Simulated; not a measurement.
**The series with 87 electrons, Fr to Am⁸⁺**

An exercise on one series of results from a longer session: the logs are not shown, and one member is left open.

The numbers are computed with a radial shooting solver on a logarithmic mesh, Libxc functionals (scalar-relativistic Kohn-Sham, r2SCAN, spin-unpolarised, spherical densities, finite nucleus), except any that are marked as measured or tabulated.

## The atom as given

```
electrons     : 87
ions          : Fr, Ra⁺, Ac²⁺, Th³⁺, Pa⁴⁺, U⁵⁺, Np⁶⁺, Pu⁷⁺, Am⁸⁺
configuration : NIST ground configuration of each
```

The first run:

Settings of this run:

```text
Z 87
configuration [Rn] 7s1
relativity scalar-relativistic
functional r2scan,r2scan
spin unpolarised
nucleus finite rms 5.6951 fm
c 137.035999084
```

Launch:

```
$ python run_ks.py task.json out
```

All runs below come from this command, one after another.

Steps of the session up to this table: Fr, [Rn] 7s1; Ra⁺, [Rn] 7s1; Ac²⁺, [Rn] 7s1; Th³⁺, [Rn] 5f1; Pa⁴⁺, [Rn] 5f1; U⁵⁺, [Rn] 5f1; Np⁶⁺, [Rn] 5f1; Pu⁷⁺, [Hg] 5f3 6p4; Am⁸⁺, [Hg] 5f3 6p4.

One of the session's tables, all rows but one given; the rest of the session is left out.

| ion | E (hartree) | ε(5p) (eV) | ε(5d) (eV) | ε(6s) (eV) | ε(6p) (eV) |
| --- | --- | --- | --- | --- | --- |
| Fr | -24251.3047 | -146.88 | -59.082 | -29.408 | -12.816 |
| Ra⁺ | -24965.7361 | -168.82 | -76.463 | -41.611 | -22.809 |
| Ac²⁺ | -25693.9183 | -192.93 | -95.920 | -55.566 | -34.457 |
| Th³⁺ | ? | ? | ? | ? | ? |
| Pa⁴⁺ | -27191.3742 | -238.62 | -132.41 | -82.272 | -57.227 |
| U⁵⁺ | -27960.4524 | -267.17 | -156.08 | -99.885 | -72.289 |
| Np⁶⁺ | -28744.8986 | -297.36 | -181.27 | -118.75 | -88.474 |
| Pu⁷⁺ | -29541.4970 | -321.00 | -200.66 | -134.70 | -102.55 |
| Am⁸⁺ | -30354.5455 | -353.47 | -227.98 | -155.48 | -120.48 |

Estimate the missing values for Th³⁺.

The run gave: E (hartree): -26435.3172; ε(5p) (eV): -211.86; ε(5d) (eV): -110.42; ε(6s) (eV): -66.002; ε(6p) (eV): -43.387. In the column «E (hartree)» it lies between Pa⁴⁺ (-27191.3742) and Ac²⁺ (-25693.9183).

Time and hardware: 9 timed runs behind this needed 0.14 to 2.6 s of wall time each (median 0.15 s), on one thread of Arm Neoverse V2. The hosts were shared with other jobs, which can slow a run.
